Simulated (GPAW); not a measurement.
Wanted: an ASE script for a GPAW 26.7.0 run.

| Quantity | Value |
| --- | --- |
| Task | equation of state |
| Functional | PBE |
| Potentials or basis | GPAW PAW data sets (gpaw-data 1.2.1) |
| Cutoff | 800 eV |
| Basis | pw |
| k mesh | 5 × 5 × 5 |
| Occupations | fermi-dirac, width 0.05 eV |
| Spin | no spin polarisation |
| Maxiter | 150 |
| Eos scales | [0.94, 0.96, 0.98, 1.0, 1.02, 1.04, 1.06] |

Crystal: W3N4.

```
W N
1.0
     4.12200    0.00000    0.00000
     0.00000    4.12200    0.00000
     0.00000    0.00000    4.12200
W N
3 4
Direct
  0.50000 0.00000 0.50000
  0.00000 0.50000 0.50000
  0.50000 0.50000 0.00000
  0.00000 0.00000 0.50000
  0.00000 0.50000 0.00000
  0.50000 0.00000 0.00000
  0.50000 0.50000 0.50000
```

The input as run:

run.py

```python
from ase import Atoms
from ase.eos import EquationOfState
from ase.io import Trajectory
from ase.units import GPa
from gpaw import GPAW, PW

atoms = Atoms(['W', 'W', 'W', 'N', 'N', 'N', 'N'],
              cell=[[4.122, 0.0, 0.0],
                    [0.0, 4.122, 0.0],
                    [0.0, 0.0, 4.122]],
              scaled_positions=[[0.5, 0.0, 0.5],
                                [0.0, 0.5, 0.5],
                                [0.5, 0.5, 0.0],
                                [0.0, 0.0, 0.5],
                                [0.0, 0.5, 0.0],
                                [0.5, 0.0, 0.0],
                                [0.5, 0.5, 0.5]],
              pbc=True)

traj = Trajectory('eos.traj', 'w')
volumes, energies = [], []
for x in [0.94, 0.96, 0.98, 1.0, 1.02, 1.04, 1.06]:
    a = atoms.copy()
    a.set_cell(atoms.cell * x**(1 / 3), scale_atoms=True)
    calc = GPAW(mode=PW(800),
                xc='PBE',
                kpts={'size': (5, 5, 5), 'gamma': True},
                occupations={'name': 'fermi-dirac', 'width': 0.05},
                nbands=55,
                convergence={'density': 1e-05, 'energy': 1e-05},
                maxiter=150,
                txt=f'eos-{x:.2f}.txt')
    a.calc = calc
    energies.append(a.get_potential_energy(force_consistent=True))
    volumes.append(a.get_volume())
    p = -a.get_stress()[:3].mean() / GPa
    calc.write(f'eos-{x:.2f}.gpw')
    traj.write(a)
    print(f'{x:.2f} {volumes[-1]:10.4f} A^3 {energies[-1]:14.6f} eV {p:9.3f} GPa', flush=True)

v0, e0, B = EquationOfState(volumes, energies, eos='birchmurnaghan').fit()
print(f'V0 = {v0:.4f} A^3, E0 = {e0:.6f} eV, B0 = {B / GPa:.2f} GPa')
```

Potentials or basis: GPAW PAW data sets (gpaw-data 1.2.1), pw.

The run is started by

```console
$ OMP_NUM_THREADS=1 python run.py
```

Results of the run:

```yaml
Equilibrium_volume: "10.68 Å³/atom (rough: see the caveat)"
Bulk_modulus: 348 GPa (rough)
```

Caveat: the minimum lies near or beyond the end of the volumes run.

It took 4.2 min on 1 thread of Arm Neoverse V2 (shared host), peak memory 0.4 GiB.
